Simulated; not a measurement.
**TaCuN2 (R-3m): local probes and further properties**

Aim: for TaCuN2 (R-3m) in the cell below, make these runs: field gradients and densities at the nuclei; the cell as listed in the source, atoms relaxed; band edges over the zone; levels beside the band edges.

Computed with an electronic-structure code (DFT PBE, scalar-relativistic, plane waves, PAW, unless a step's input says otherwise).

## 1. The system as given

It takes space group R-3m (No. 166, trigonal). The conventional cell has a = 3.154 Å, b = 3.154 Å, c = 17.526 Å, α = 90.00°, β = 90.00°, γ = 120.00°. Ta (site symmetry -3m) is surrounded by 6 N at 2.11 Å. Around Cu (site symmetry -3m) lie 2 N at 1.86 Å. N (site symmetry 3m) has 1 Cu at 1.86 Å and 3 Ta at 2.11 Å as nearest neighbours.

Coordinates:

```cif
data_structure
_symmetry_space_group_name_H-M 'R-3m:H'
_symmetry_Int_Tables_number 166
_cell_length_a 3.1540
_cell_length_b 3.1540
_cell_length_c 17.5261
_cell_angle_alpha 90.000
_cell_angle_beta 90.000
_cell_angle_gamma 120.000
_cell_volume 150.99
loop_
_atom_site_label
_atom_site_type_symbol
_atom_site_symmetry_multiplicity
_atom_site_Wyckoff_symbol
_atom_site_fract_x
_atom_site_fract_y
_atom_site_fract_z
_atom_site_occupancy
Ta1 Ta 3 b 0.66667 0.33333 0.83333 1
Cu1 Cu 3 a 0.00000 0.00000 0.00000 1
N1 N 6 c 0.33333 0.66667 0.77269 1
```

An earlier run at PBE left this cell at 12.582 Å³/atom and 0.00 GPa (12×12×12 mesh).

## 2. Field gradients and densities at the nuclei

input.yaml

```yaml
crystal:
  lattice:
    - [1.577012392, 0.910488529, 5.8420456967]
    - [-1.577012392, 0.910488529, 5.8420456967]
    - [0.0, -1.8209770581, 5.8420456967]
  atoms:
    - { symbol: Ta, position: [0.5, 0.5, 0.5] }
    - { symbol: Cu, position: [0.0, 0.0, 0.0] }
    - { symbol: "N", position: [0.1060280054, 0.1060280054, 0.1060280054] }
    - { symbol: "N", position: [0.8939719946, 0.8939719946, 0.8939719946] }
basis:
  ecutwfc: 420
  ecutrho_ratio: 4
kpoints:
  mp_grid: { grid: [12, 12, 12] }
hamiltonian:
  xc: pbe
scf:
  occupations: { method: gaussian, width: 0.05 }
output:
  forces: true
  stress: true
  eigenvalues: true
  efg:
    contact_densities: true
    quadrupole_moments_barn: { Cu: -0.22, Ta: 3.17, "N": 0.02044 }
```

Started as:

```
$ dft run input.yaml --threads 2 --pin off --max-ram 5120MiB --backend cpu --events-out ev --progress --plain --runs-dir out
```

Log (excerpt; [...] marks lines left out):

```text
Warning: RAYON_NUM_THREADS=2 ignored (pool sized by the plan → 2); use --threads N
[...]
Ta: output.efg is read without spin–orbit coupling, which moves field gradients at and beside such atoms by some per cent and up to a factor of two; PAW files take it under magnetization.noncollinear and magnetization.spin_orbit
[...]
Pseudopotentials: kind: paw
Pseudopotential: Ta, paw, valence charge 13, recommended cutoff 420 eV (normal), Ta.paw
Pseudopotential: Cu, paw, valence charge 19, recommended cutoff 420 eV (normal), Cu.paw
Pseudopotential: N, paw, valence charge 5, recommended cutoff 420 eV (normal), N.paw
Functional definition: PBE
[...]
Crystal: 4 atoms, lattice volume = 50.330 Å³
Basis set: ecut = 420 eV, 991 PW (Γ), FFT grids on a1−a3, a2−a3, a3, exchange–correlation on 48×48×90 points (8 copies of the dense FFT grid, shifted against one another)
Bands: 26, of which v1, the nominal top of the filled ones, is band 21 counted from 1 (20 counted from 0)
Symmetry: 12 space group operations
Space group: R-3m (ITA 166), of the structure as read, at distance tolerance 3.7e-5 Å
k-points: 189 of 1728
[...]
SCF iter   1: F=—  HF=-17327.563800 eV  |F-HF|=—  |Δ(HF+E_count)|=         —  Δρ=3.46e-3  dr2=4.48e-3  ethr=1.77e-3  ⟨swp⟩=5.9  Hψ=20042  notcnv=0
[...]
SCF iter   6: F=-17327.564714 eV  HF=-17327.564714 eV  |F-HF|=9.40e-9  |Δ(HF+E_count)|=   1.24e-7  Δρ=5.95e-6  dr2=9.00e-9  ethr=2.38e-10  ⟨swp⟩=5.0  Hψ=17188  notcnv=0
[...]
SCF converged after 6 iterations
Free energy (F): -17327.564714 eV
[...]
E sigma→0 (E₀):  -17327.564714 eV
Fermi energy:    12.971227 eV
[...]
--- Forces (eV/Å), atoms counted from 1 ---
  atom   1  Ta    -0.00000000    -0.00000000    -0.00000000
  atom   2  Cu     0.00000000     0.00000000    -0.00000000
  atom   3  N      0.00000000     0.00000000    -0.00000737
  atom   4  N     -0.00000000    -0.00000000     0.00000737
[...]
--- Stress (GPa, compression-positive) ---
        0.001855       0.000000       0.000000
        0.000000       0.001855       0.000000
        0.000000       0.000000       0.001194
  P = ⅓ Tr σ = 0.0016 GPa (0.016 kbar)
--- PAW observables at the nuclei: V_zz in 10²¹ V/m², potentials from the cell's mean, atoms counted from 1 ---
  atom   1  Ta V_zz =   +12.655649   η = 0.0000   by run symmetry: allowed   C_q = +970.0588 MHz
            electrostatic potential = -14490.069679 V   contact ρ = 8154507.277614 e/Å³
  atom   2  Cu V_zz =    -7.262516   η = 0.0000   by run symmetry: allowed   C_q = +38.6335 MHz
            electrostatic potential = -3760.873754 V   contact ρ = 147559.843446 e/Å³
  atom   3  N  V_zz =    +1.341836   η = 0.0000   by run symmetry: allowed   C_q = +0.6632 MHz
            electrostatic potential = -520.763759 V   contact ρ = 1414.761762 e/Å³
  atom   4  N  V_zz =    +1.341836   η = 0.0000   by run symmetry: allowed   C_q = +0.6632 MHz
            electrostatic potential = -520.763759 V   contact ρ = 1414.761762 e/Å³
--- Band table (eV; the first three rows and the last of 189) ---
[... band rows left out ...]
[...]
```

It took 3 s on 2 threads of AMD EPYC 9R45 (Zen 5), shared host; peak memory 0.59 GiB.

Read off: volume 12.582 Å³/atom, pressure 0.00 GPa, gap on the mesh 0.50 eV.

| site | Vzz (10²¹ V/m²) | η | isotope | CQ (MHz) |
| --- | --- | --- | --- | --- |
| Ta1 | 12.656 | 0.00 | 181Ta | 970.06 |
| Cu2 | -7.263 | 0.00 | 63Cu | 38.63 |
| N3 | 1.342 | 0.00 | 14N | 0.66 |
| N4 | 1.342 | 0.00 | 14N | 0.66 |

## 3. The cell as listed in the source

Edit input.yaml of step 2 so:

```diff
@@ -2,5 +2,5 @@
   lattice:
-    - [1.577012392, 0.910488529, 5.8420456967]
-    - [-1.577012392, 0.910488529, 5.8420456967]
-    - [0.0, -1.8209770581, 5.8420456967]
+    - [1.568, 0.9052852221, 5.8126666667]
+    - [-1.568, 0.9052852221, 5.8126666667]
+    - [0.0, -1.8105704442, 5.8126666667]
   atoms:
@@ -23,2 +23,3 @@
   eigenvalues: true
+  populations: true
   efg:
@@ -26 +27,4 @@
     quadrupole_moments_barn: { Cu: -0.22, Ta: 3.17, "N": 0.02044 }
+relax:
+  f_tol: 0.01
+  max_steps: 40
```

Started as:

```
$ dft run input.yaml --threads 2 --pin off --max-ram 5120MiB --backend cpu --events-out ev --progress --plain --runs-dir out
```

Log:

```text
Warning: output.stress: scf.convergence.dr2_threshold = 1e-7 eV (the SCF's general default) is looser than the 4e-10 eV advised for a printed stress (1e-10 eV for each atom of the cell: 4). What an SCF threshold leaves in a stress goes as its square root, and in the free energy as the threshold itself, and one threshold admits the most on a small cell: of the crystals measured, under no hybrid functional and no lock of the moments, on runs that ended without the residual-converged pass, on stresses that held no estimate of that error, the worst erred by over 100 MPa in a component at 1e-7 eV an atom and by under 5 at 1e-10. Every solve of this run answers to scf.convergence.dr2_threshold, and the tensor of one is reported: a single SCF on the reported geometry and on this run's grids (its basis.xc_grid and basis.ecutrho_ratio typed), with scf.convergence.dr2_threshold at 4e-10 eV or tighter, prints it and tightens no other solve. Else set scf.convergence.dr2_threshold to 4e-10 eV or tighter. The threshold is an SCF's pass mark: one that does not reach it within its budget of iterations ends unconverged, or closes short of it on a stop that the run arms, and scf.convergence.dr2_threshold's page says what that costs each kind of run
Warning: RAYON_NUM_THREADS=2 ignored (pool sized by the plan → 2); use --threads N
basis.fft_grid_basis auto: the FFT boxes are laid along the combinations [[1, 0, -1], [0, 1, -1], [0, 0, 1]] of the cell's own vectors, 3.136, 3.136 and 6.088 Å long. The dense box has 24×24×45 points. Along the cell's own vectors, as sized, it would have 45×45×45, 3.52 times as many. Of the 12 symmetry operations that the crystal satisfies within crystal.symmetry.tolerance (time reversal apart; of a slab, those that keep its plane) the dense box along the cell's own vectors carries 12, and the one as laid loses 8 of those. basis.fft_grid_basis: typed keeps the cell's own vectors: state it where this run's energies or levels are differenced outside the engine with another run's, or held beside a run that keeps those vectors.
Ta: output.efg is read without spin–orbit coupling, which moves field gradients at and beside such atoms by some per cent and up to a factor of two; PAW files take it under magnetization.noncollinear and magnetization.spin_orbit
Engine: dft, x86_64-unknown-linux-gnu
[... 5 set-up lines as earlier in the session ...]
  parameter kappa = 0.804
  parameter beta = 0.06672455060314922
  exchange = pbe_x(kappa = kappa, mu = beta*pi^2/3)
  correlation = pbe_c(beta = beta)
Crystal: 4 atoms, lattice volume = 49.506 Å³
Basis set: ecut = 420 eV, 973 PW (Γ), FFT grids on a1−a3, a2−a3, a3, exchange–correlation on 48×48×90 points (8 copies of the dense FFT grid, shifted against one another)
Bands: 26, of which v1, the nominal top of the filled ones, is band 21 counted from 1 (20 counted from 0)
[... 2 set-up lines as earlier in the session ...]
k-points: 189 of 1728
Non-local potential: Ta, projectors of the file, l = 0: 3, l = 1: 2, l = 2: 2, l = 3: 1
Non-local potential: Cu, projectors of the file, l = 0: 3, l = 1: 2, l = 2: 3, l = 3: 1
Non-local potential: N, projectors of the file, l = 0: 2, l = 1: 2, l = 2: 1
PAW form: soft (Blöchl's): semilocal exchange-correlation on the pseudo side does not see the compensation charge
PAW one-centre angular grid: Ta, 590 points (default); XC on 64 Gauss nodes
PAW one-centre angular grid: Cu, 590 points (default); XC on 64 Gauss nodes
PAW one-centre angular grid: N, 110 points (default); XC on 64 Gauss nodes
Initial density: superposition of atomic densities (neutral atoms: chi_scale 0, normalization atom), corrected by the library's trained network
Initial wavefunctions: pseudopotential atomic-orbital guess
Functional: x = pbe(κ = 0.804, μ = 0.2195149727645171), c = pbe(β = 0.06672455060314922)
SCF iter   1: F=—  HF=-17327.554352 eV  |F-HF|=—  |Δ(HF+E_count)|=         —  Δρ=3.58e-3  dr2=4.46e-3  ethr=1.77e-3  ⟨swp⟩=5.9  Hψ=20100  notcnv=0
preconditioner: auto → none  [insulator: Δε(μ)=0.519 eV  Ē_g=8.551 eV  σ=0.050 eV  W_gap=1.00  n_scr=16 (ndim 8)  ℏωp=26.9 eV  f_vac=0.002  D(μ)=0.00/eV (n_scr^D=0)  ε∞_Penn≈10.9]
SCF iter   2: F=—  HF=-17327.555256 eV  |F-HF|=—  |Δ(HF+E_count)|=   9.04e-4  Δρ=1.32e-3  dr2=4.36e-4  ethr=1.06e-5  ⟨swp⟩=2.1  Hψ=9023  notcnv=0
SCF iter   3: F=—  HF=-17327.555321 eV  |F-HF|=—  |Δ(HF+E_count)|=   6.47e-5  Δρ=7.74e-4  dr2=1.69e-4  ethr=1.04e-6  ⟨swp⟩=2.0  Hψ=8598  notcnv=0
SCF iter   4: F=—  HF=-17327.555335 eV  |F-HF|=—  |Δ(HF+E_count)|=   1.43e-5  Δρ=1.14e-4  dr2=4.07e-6  ethr=4.02e-7  ⟨swp⟩=2.0  Hψ=6672  notcnv=0
iter 5 did not close the SCF: its close was put off for the readings that it lacked (scf_convergence_deferred on its scf_iter line)
SCF iter   5: F=-17327.555336 eV  HF=-17327.555336 eV  |F-HF|=1.18e-7  |Δ(HF+E_count)|=   1.04e-6  Δρ=2.48e-5  dr2=1.50e-7  ethr=9.68e-9  ⟨swp⟩=2.0  Hψ=7180  notcnv=0
SCF iter   6: F=-17327.555336 eV  HF=-17327.555336 eV  |F-HF|=1.07e-8  |Δ(HF+E_count)|=   1.68e-7  Δρ=5.55e-6  dr2=6.15e-9  ethr=3.58e-10  ⟨swp⟩=5.0  Hψ=16576  notcnv=0
SCF 1 converged in 6 iterations: F = -17327.555336 eV  dr2 = 6.15e-9
relax step   1: F+E_penalty+E_count = -17327.55533638 eV  Δ(F+E_penalty+E_count) = +0.000e0 eV  max|allowed force component| = 1.302e-1 eV/Å  Δτ_max = 0.0000 Å  (6 SCF iters, dr2 threshold 2.50e-6 eV, accepted)
Initial density: handed on by an earlier stage of this run
Initial wavefunctions: those handed on with the density
iter 1 solved again at ethr=1.54e-7 eV; its pass at ethr=3.10e-3 eV (dr2=6.49e-5 eV) is discarded
SCF iter   1: F=—  HF=-17327.555817 eV  |F-HF|=—  |Δ(HF+E_count)|=         —  Δρ=4.62e-4  dr2=6.69e-5  ethr=1.54e-7  ⟨swp⟩=1.4  Hψ=14483  notcnv=0  defer=151
preconditioner: auto → none  [insulator: Δε(μ)=0.477 eV  Ē_g=8.530 eV  σ=0.050 eV  W_gap=1.00  n_scr=16 (ndim 8)  ℏωp=26.9 eV  f_vac=0.001  D(μ)=0.00/eV (n_scr^D=0)  ε∞_Penn≈11.0]
SCF iter   2: F=—  HF=-17327.555797 eV  |F-HF|=—  |Δ(HF+E_count)|=   1.98e-5  Δρ=1.07e-4  dr2=5.80e-6  ethr=1.54e-7  ⟨swp⟩=2.0  Hψ=6585  notcnv=0  defer=151
SCF iter   3: F=—  HF=-17327.555795 eV  |F-HF|=—  |Δ(HF+E_count)|=   1.68e-6  Δρ=9.23e-5  dr2=2.34e-6  ethr=1.38e-8  ⟨swp⟩=2.0  Hψ=8562  notcnv=0  defer=151
iter 4 did not close the SCF: its close was put off for the readings that it lacked (scf_convergence_deferred on its scf_iter line)
SCF iter   4: F=-17327.555795 eV  HF=-17327.555795 eV  |F-HF|=8.20e-9  |Δ(HF+E_count)|=   2.65e-7  Δρ=1.23e-5  dr2=2.29e-8  ethr=5.58e-9  ⟨swp⟩=2.1  Hψ=6279  notcnv=0  defer=151
iter 5 did not close the SCF: its close was put off for the readings that it lacked (scf_convergence_deferred on its scf_iter line)
SCF iter   5: F=-17327.555795 eV  HF=-17327.555795 eV  |F-HF|=5.09e-11  |Δ(HF+E_count)|=   9.96e-9  Δρ=1.87e-6  dr2=8.44e-10  ethr=5.46e-11  ⟨swp⟩=2.1  Hψ=6659  notcnv=0  defer=151
SCF iter   6: F=-17327.555795 eV  HF=-17327.555795 eV  |F-HF|=0.00e0  |Δ(HF+E_count)|=  3.42e-10  Δρ=3.46e-7  dr2=2.49e-11  ethr=2.01e-12  ⟨swp⟩=4.1  Hψ=14780  notcnv=0
SCF 2 converged in 6 iterations: F = -17327.555795 eV  dr2 = 2.49e-11
relax step   2: F+E_penalty+E_count = -17327.55579491 eV  Δ(F+E_penalty+E_count) = -4.585e-4 eV  max|allowed force component| = 5.095e-2 eV/Å  Δτ_max = 0.0025 Å  (6 SCF iters, dr2 threshold 1.06e-6 eV, accepted)
SCF iter   1: F=—  HF=-17327.555893 eV  |F-HF|=—  |Δ(HF+E_count)|=         —  Δρ=2.97e-4  dr2=2.79e-5  ethr=6.56e-7  ⟨swp⟩=2.0  Hψ=10377  notcnv=0  defer=18
preconditioner: auto → none  [insulator: Δε(μ)=0.468 eV  Ē_g=8.531 eV  σ=0.050 eV  W_gap=1.00  n_scr=16 (ndim 8)  ℏωp=26.9 eV  f_vac=0.001  D(μ)=0.00/eV (n_scr^D=0)  ε∞_Penn≈11.0]
SCF iter   2: F=—  HF=-17327.555878 eV  |F-HF|=—  |Δ(HF+E_count)|=   1.47e-5  Δρ=6.95e-5  dr2=2.40e-6  ethr=6.64e-8  ⟨swp⟩=2.1  Hψ=7911  notcnv=0  defer=18
SCF iter   3: F=—  HF=-17327.555878 eV  |F-HF|=—  |Δ(HF+E_count)|=   6.96e-7  Δρ=5.98e-5  dr2=9.90e-7  ethr=5.72e-9  ⟨swp⟩=2.0  Hψ=8691  notcnv=0  defer=18
iter 4 did not close the SCF: its close was put off for the readings that it lacked (scf_convergence_deferred on its scf_iter line)
SCF iter   4: F=-17327.555878 eV  HF=-17327.555878 eV  |F-HF|=3.09e-9  |Δ(HF+E_count)|=   1.14e-7  Δρ=7.97e-6  dr2=9.80e-9  ethr=2.36e-9  ⟨swp⟩=2.1  Hψ=6276  notcnv=0  defer=18
iter 5 did not close the SCF: its close was put off for the readings that it lacked (scf_convergence_deferred on its scf_iter line)
SCF iter   5: F=-17327.555878 eV  HF=-17327.555878 eV  |F-HF|=2.55e-11  |Δ(HF+E_count)|=   4.00e-9  Δρ=1.11e-6  dr2=2.93e-10  ethr=2.33e-11  ⟨swp⟩=2.1  Hψ=6726  notcnv=0  defer=18
SCF iter   6: F=-17327.555878 eV  HF=-17327.555878 eV  |F-HF|=3.64e-12  |Δ(HF+E_count)|=  1.20e-10  Δρ=2.20e-7  dr2=9.99e-12  ethr=1.00e-12  ⟨swp⟩=4.0  Hψ=14861  notcnv=0
SCF 3 converged in 6 iterations: F = -17327.555878 eV  dr2 = 9.99e-12
relax step   3: F+E_penalty+E_count = -17327.55587759 eV  Δ(F+E_penalty+E_count) = -8.268e-5 eV  max|allowed force component| = 2.687e-5 eV/Å  Δτ_max = 0.0016 Å  (6 SCF iters, dr2 threshold 1.62e-7 eV, accepted)
iter 1 solved again at ethr=1.00e-12 eV; its pass at ethr=3.10e-3 eV (dr2=4.16e-10 eV) is discarded
SCF iter   1: F=—  HF=-17327.555885 eV  |F-HF|=—  |Δ(HF+E_count)|=         —  Δρ=1.51e-6  dr2=4.07e-10  ethr=1.00e-12  ⟨swp⟩=2.0  Hψ=18051  notcnv=0
preconditioner: auto → none  [insulator: Δε(μ)=0.470 eV  Ē_g=8.532 eV  σ=0.050 eV  W_gap=1.00  n_scr=16 (ndim 8)  ℏωp=26.9 eV  f_vac=0.001  D(μ)=0.00/eV (n_scr^D=0)  ε∞_Penn≈10.9]
iter 2 did not close the SCF: its close was put off for the readings that it lacked (scf_convergence_deferred on its scf_iter line)
SCF iter   2: F=-17327.555878 eV  HF=-17327.555878 eV  |F-HF|=1.06e-10  |Δ(HF+E_count)|=   7.41e-6  Δρ=1.00e-6  dr2=2.13e-10  ethr=1.00e-12  ⟨swp⟩=3.0  Hψ=10466  notcnv=0
iter 3 did not close the SCF: its close was put off for the readings that it lacked (scf_convergence_deferred on its scf_iter line)
SCF iter   3: F=-17327.555878 eV  HF=-17327.555878 eV  |F-HF|=1.09e-11  |Δ(HF+E_count)|=  1.82e-11  Δρ=4.86e-7  dr2=3.53e-11  ethr=1.00e-12  ⟨swp⟩=1.3  Hψ=4786  notcnv=0
iter 4 did not close the SCF: its close was put off for the readings that it lacked (scf_convergence_deferred on its scf_iter line)
SCF iter   4: F=-17327.555878 eV  HF=-17327.555878 eV  |F-HF|=7.28e-12  |Δ(HF+E_count)|=  7.28e-12  Δρ=3.76e-7  dr2=2.17e-11  ethr=1.00e-12  ⟨swp⟩=1.0  Hψ=4726  notcnv=0
iter 5 did not close the SCF: its close was put off for the readings that it lacked (scf_convergence_deferred on its scf_iter line)
SCF iter   5: F=-17327.555878 eV  HF=-17327.555878 eV  |F-HF|=0.00e0  |Δ(HF+E_count)|=  7.28e-12  Δρ=1.07e-7  dr2=3.14e-12  ethr=1.00e-12  ⟨swp⟩=1.0  Hψ=4726  notcnv=0
SCF iter   6: F=-17327.555878 eV  HF=-17327.555878 eV  |F-HF|=3.64e-12  |Δ(HF+E_count)|=    0.00e0  Δρ=1.24e-7  dr2=2.59e-12  ethr=1.00e-12  ⟨swp⟩=1.0  Hψ=10396  notcnv=0
SCF 4 converged in 6 iterations: F = -17327.555878 eV  dr2 = 2.59e-12
relax step   4: F+E_penalty+E_count = -17327.55587759 eV  Δ(F+E_penalty+E_count) = -3.638e-12 eV  max|allowed force component| = 2.568e-5 eV/Å  Δτ_max = 0.0000 Å  (6 SCF iters, accepted)
SCF converged after 6 iterations
Free energy (F): -17327.555878 eV
Harris-Foulkes:  -17327.555878 eV  (|F-HF|=3.64e-12)
Internal energy: -17327.555878 eV  (E = F + TS)
E sigma→0 (E₀):  -17327.555878 eV
Fermi energy:    13.249854 eV
--- Per-component energies (eV) ---
  E_band       = -570.608243
  E_kinetic    = 925.650137
  E_local      = -6076.380445  (includes V_loc(G=0)·N_el)
  E_nonlocal   = 497.954137
  E_hartree    = 2579.675543
  E_xc         = -427.017141
  E_vxc        = -470.714129  (∫ρ·V_xc dr)
  E_paw        = -10315.926767  (= ΣΔE_a)
  E_vpaw       = -606.469546  (= ΣTr[D̂ρ^β])
  E_aug_tail   = 0.000623  (compensation charges beyond the density's cutoff)
  E_ewald      = -4511.511965
  E_smearing   = -0.000000  (= −TS)
  E_closure    = 0.000000  (closes the sum)
  Σ components = -17327.555878   (vs F -17327.555878, Δ=0.00e0)
--- Forces (eV/Å), atoms counted from 1 ---
  atom   1  Ta     0.00000000     0.00000000     0.00000000
  atom   2  Cu    -0.00000000     0.00000000    -0.00000000
  atom   3  N     -0.00000000     0.00000000     0.00002568
  atom   4  N     -0.00000000    -0.00000000    -0.00002568
  max |Σ_I F_I| component: 4.63e-17 eV/Å
--- Stress (GPa, compression-positive) ---
        3.286469       0.000000       0.000000
        0.000000       3.286469       0.000000
        0.000000       0.000000       3.952255
  P = ⅓ Tr σ = 3.5084 GPa (35.084 kbar)
--- PAW observables at the nuclei: V_zz in 10²¹ V/m², potentials from the cell's mean, atoms counted from 1 ---
  atom   1  Ta V_zz =   +12.486861   η = 0.0000   by run symmetry: allowed   C_q = +957.1211 MHz
            electrostatic potential = -14490.502781 V   contact ρ = 8154509.360737 e/Å³
  atom   2  Cu V_zz =    -7.690301   η = 0.0000   by run symmetry: allowed   C_q = +40.9091 MHz
            electrostatic potential = -3761.167586 V   contact ρ = 147560.641418 e/Å³
  atom   3  N  V_zz =    +1.325019   η = 0.0000   by run symmetry: allowed   C_q = +0.6549 MHz
            electrostatic potential = -521.108793 V   contact ρ = 1414.721320 e/Å³
  atom   4  N  V_zz =    +1.325019   η = 0.0000   by run symmetry: allowed   C_q = +0.6549 MHz
            electrostatic potential = -521.108793 V   contact ρ = 1414.721320 e/Å³
--- Band table (eV; the first three rows and the last of 189) ---
  k-point 0: bands = ["-98.8900", "-56.5003", "-56.1611", "-56.1611", "-55.8074", "-22.3954", "-22.0748", "-22.0748", "-3.2921", "-0.5634", "5.3318", "7.5822", "7.5822", "9.5512", "10.5250", "11.0747", "11.0747", "11.2444", "11.2444", "11.9772", "11.9772", "14.2880", "14.2880", "14.5476", "17.3400", "20.5083"]
  k-point 1: bands = ["-98.8900", "-56.5003", "-56.1615", "-56.1612", "-55.8051", "-22.3877", "-22.1186", "-22.0841", "-3.1594", "-0.6371", "5.4622", "7.4645", "7.6757", "9.5572", "10.6496", "11.0356", "11.0909", "11.2130", "11.3085", "11.5482", "11.7518", "14.4264", "14.6234", "14.6293", "17.4812", "19.8982"]
  k-point 2: bands = ["-98.8899", "-56.5001", "-56.1625", "-56.1615", "-55.7988", "-22.3667", "-22.2365", "-22.1094", "-2.7927", "-0.8312", "5.8318", "7.2688", "7.9218", "9.4003", "10.4651", "10.8618", "10.8711", "11.1596", "11.2062", "11.5837", "11.6494", "14.5040", "14.8889", "15.3047", "17.7343", "19.4028"]
  k-point 188: bands = ["-98.8900", "-56.5003", "-56.1611", "-56.1611", "-55.8073", "-22.3958", "-22.0747", "-22.0747", "-3.1023", "-0.9927", "6.6636", "7.7214", "7.7214", "8.4642", "9.6321", "10.3244", "10.3244", "11.0853", "11.0853", "13.0157", "13.0157", "14.2253", "14.2253", "15.9656", "17.6854", "19.7739"]
--- Relaxed structure (4 steps of the walk, 4 accepted, 0 SCFs on fresh bases) ---
  F+E_penalty+E_count = -17327.55587759 eV   max|allowed force component| = 2.568e-5 eV/Å
  atoms:
    - { symbol: Ta, position: [0.5, 0.5, 0.5] }
    - { symbol: Cu, position: [-2.228242773011577e-35, 3.3065649406948334e-36, 1.9321001628518058e-35] }
    - { symbol: N, position: [0.10578981933496515, 0.10578981933496515, 0.10578981933496515] }
    - { symbol: N, position: [0.8942101806650349, 0.8942101806650349, 0.8942101806650349] }
--- Löwdin populations: 4 sites ---
  site symbol       q [e]
     0     Ta     11.6816
     1     Cu     18.3876
     2      N      5.8841
     3      N      5.8841
  spilling = 0.003872 (of n_electrons = 42.000000)
```

Run time: 9.2 s. Hardware: 2 threads of AMD EPYC 9R45 (Zen 5), shared host; peak memory 0.61 GiB.

The steps of the relaxation:

| step | energy from step 1 (meV/atom) | largest force component (eV/Å) |
| --- | --- | --- |
| 1 | 0.0 | 0.130 |
| 2 | -0.1 | 0.051 |
| 3 | -0.1 | 0.000 |
| 4 | -0.1 | 0.000 |

Step 1 is the start.

In short: volume 12.377 Å³/atom, pressure 3.51 GPa, mesh gap 0.47 eV.

| site | Vzz (10²¹ V/m²) | η | isotope | CQ (MHz) |
| --- | --- | --- | --- | --- |
| Ta1 | 12.487 | 0.00 | 181Ta | 957.12 |
| Cu2 | -7.690 | 0.00 | 63Cu | 40.91 |
| N3 | 1.325 | 0.00 | 14N | 0.65 |
| N4 | 1.325 | 0.00 | 14N | 0.65 |

(Continued in part 2 of 2.)
